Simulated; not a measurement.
# BeSiH (quartet): inputs that go wrong at distance Si1–H3 = 4.057 Å

2 inputs are run for BeSiH (quartet) as typed; the log has to tell whether the result can be used and what must change.

Method: the settings change from run to run; program: unnamed code, Gaussian basis.

17 further runs of the same task are left out: 13 that didn't finish, 4 set aside as unsound or not needed. Runs told in other sessions of the task aren't counted.

## (1) The system

The geometry derives from a PBE0/def2-TZVP stationary point (not a proven minimum). One bond is set to the value named and the two fragments are kept rigid.

3 atoms, charge 0, spin multiplicity 4.

Atoms are counted from 1 here; the program's logs count them from 0.

Bond lengths: Si1–Be2 2.079 Å.

Geometry (Å):

```xyz
3
charge 0, multiplicity 4
Si    0.0000    0.0000   -0.6593
Be    0.0000    0.0000   -2.7385
H     0.0000    0.0000    3.3977
```

## (2) Attempt 1

Input file in.yaml:

```yaml
crystal:
  periodic: [false, false, false]
  atoms:
    - {symbol: Si, position_ang: [0.000000, 0.000000, -0.659267]}
    - {symbol: Be, position_ang: [0.000000, 0.000000, -2.738467]}
    - {symbol: H, position_ang: [0.000000, 0.000000, 3.397733]}
basis:
  gaussian: {orbitals: "6-31G*"}
magnetization: {spin_polarized: false, initial_magnetization: 3}
correlation: {method: sc_nevpt2, electrons: outside_noble_gas, active_space: {window: {electrons: 5, orbitals: 5}, places: [1, 2]}}
```

Run with:

```console
dft run in.yaml --threads 1 --pin off --events-out ev --progress --plain --max-ram 2393MiB
```

Log:

```text
Error: invalid value for `correlation.active_space`: name one of window, places and ras
```

It took 0.03 s on 1 thread of Arm Neoverse V1, shared host.

**Diagnosis.** The run was refused. The active space is defined twice. Cure: keep one definition.

## (3) Attempt 2

Input file in.yaml:

```yaml
crystal:
  periodic: [false, false, false]
  atoms:
    - {symbol: Si, position_ang: [0.000000, 0.000000, -0.659267]}
    - {symbol: Be, position_ang: [0.000000, 0.000000, -2.738467]}
    - {symbol: H, position_ang: [0.000000, 0.000000, 3.397733]}
basis:
  gaussian: {orbitals: 6-31G}
magnetization: {spin_polarized: false, initial_magnetization: 3}
correlation: {active_space: {window: {electrons: 5, orbitals: 5}, states: [{multiplicity: 5, weights: [1, 1, 1, 1, 1, 1, 1, 1, 1, 1, 1, 1, 1, 1, 1, 1, 1, 1, 1, 1, 1, 1, 1, 1, 1, 1, 1, 1, 1, 1]}]}}
scf: {omitted_lower_state_checks: [cluster_reference]}
```

Same command.

Log:

```text
Functional definition: HF
  name "HF"
  cite "Fock, Z. Phys. 61, 126 (1930) doi:10.1007/BF01340294"
  parent pbe
  exchange = exact_x
  correlation = 0
these checks for a lower state are left out or cut short: cluster_reference
486 factors; integrals over basis functions are off by at most 1.4e-7 eV
mean field evaluation 1: about -8268.9455 eV, gradient 7.1e0 eV
mean field evaluation 2: about -8268.9494 eV, gradient 7.1e0 eV
mean field evaluation 4: about -8269.4482 eV, gradient 2.1e0 eV
mean field evaluation 8: about -8269.5192 eV, gradient 1.4e-1 eV
mean field evaluation 16: about -8269.4313 eV, gradient 1.8e0 eV
mean field evaluation 32: about -8269.4580 eV, gradient 1.2e0 eV
mean field -8269.52012957 eV, -303.8992594797 hartree, gradient 8.0e-7 eV, S^2 3.750000; 6 other end points of the search recorded, 0 dependent functions left out
reference -8269.52012957 eV, -303.8992594797 hartree; 11, 8 occupied and 13, 16 virtual orbitals, 486 factors
Error: 5 electrons in 5 orbitals have no state of multiplicity 5
```

Wall time 0.36 s (1 thread of Arm Neoverse V1, shared host).

**Diagnosis.** The run stopped with an error. The list of states asked for (weights, spin or count) can't be met. To mend it, mend what the message names.

## (4) Summary

```csv
attempt,level,ended,cause,time
1,"NEVPT2(5,5)/6-31G*",refused,the active space is defined twice,0.03 s
2,"CASSCF(5,5)/6-31G",stopped by an error,"the list of states asked for (weights, spin or count) can't be met",0.36 s
```

1 refused, 1 stopped by an error.
